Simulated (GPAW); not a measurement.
InAu3:

```
Au In
1.0
     3.16059    0.00000    0.00000
    -1.58029    2.73715    0.00000
     0.00000    0.00000    9.05757
Au In
3 1
Direct
  0.33333 0.66667 0.75160
  0.33333 0.66667 0.24840
  0.66667 0.33333 0.50000
  0.66667 0.33333 0.00000
```

The cell comes from a database or a generator and needn't be the stable form of this composition.

```yaml
Program: GPAW 26.7.0
Task: relaxation of cell and atoms
Functional: PBEsol
Dispersion: D3
Potentials_or_basis: PAW data sets generated in the run's folder for this functional
Cutoff: 600 eV
Basis: pw
k_mesh: 6 × 6 × 2
Occupations: fermi-dirac, width 0.05 eV
Spin: no spin polarisation
```

At the start: pressure -9.4 GPa; volume 19.59 Å³/atom.

Question: How do energy, volume and symmetry change on relaxing?

Answer: Over 19 steps the energy falls by 71.2 meV/atom and the volume is 18.82 Å³/atom (-3.9 %); space group P-6m2 (No. 187, to 0.05 Å).

Step by step:
| step | energy change (eV) | largest force (eV/Å) | pressure (GPa) | volume (Å³) |
| --- | --- | --- | --- | --- |
| 1 | 0.0000 | 0.0504 | -9.39 | 78.36 |
| 2 | -0.0546 | 0.0550 | -8.33 | 77.40 |
| 3 | -0.2061 | 0.0665 | 2.56 | 70.84 |
| 4 | -0.2146 | 0.0603 | -0.22 | 72.15 |
| 5 | -0.2151 | 0.0538 | 0.10 | 72.00 |
| 6 | -0.2160 | 0.0328 | 0.46 | 71.85 |
| 7 | -0.2180 | 0.0292 | 0.93 | 71.70 |
| 8 | -0.2209 | 0.1447 | 1.26 | 71.73 |
| 9 | -0.2262 | 0.2869 | 1.17 | 72.05 |
| 10 | -0.2324 | 0.5522 | 0.63 | 73.25 |
| 11 | -0.2405 | 0.3975 | -0.05 | 73.24 |
| 12 | -0.2467 | 0.2625 | -0.51 | 73.38 |
| 13 | -0.2557 | 0.0976 | -0.96 | 73.86 |
| 14 | -0.2642 | 0.0096 | -0.66 | 74.15 |
| 15 | -0.2762 | 0.2142 | -0.11 | 75.82 |
| 16 | -0.2786 | 0.0378 | -0.18 | 74.79 |
| 17 | -0.2839 | 0.0433 | -0.06 | 75.16 |
| 18 | -0.2844 | 0.0264 | 0.00 | 75.39 |
| 19 | -0.2847 | 0.0110 | 0.00 | 75.28 |

Final structure:
```
Au In
1.0
     3.29978    0.00000    0.00000
    -1.64989    2.85770    0.00000
     0.00000    0.00000    7.98349
Au In
3 1
Direct
  0.33333 0.66667 0.75238
  0.33333 0.66667 0.24762
  0.66667 0.33333 0.50000
  0.66667 0.33333 0.00000
```

Caveat: the k mesh is coarse (spacing up to 0.38 Å⁻¹), so the values aren't converged; with this Au data set, volumes or pressures lay over 1.5 % or 2 GPa off other programs in two to four cells of ten; the real-space grid changes only in steps as the cell moves; pairwise dispersion overbinds metals, which lowers pressure and volume.

Run time: the PBEsol+D3 cell relaxation behind this (4 atoms in its input) took 9.9 min of wall time on one thread of Arm Neoverse V1. The host was shared with other jobs, which can slow a run.
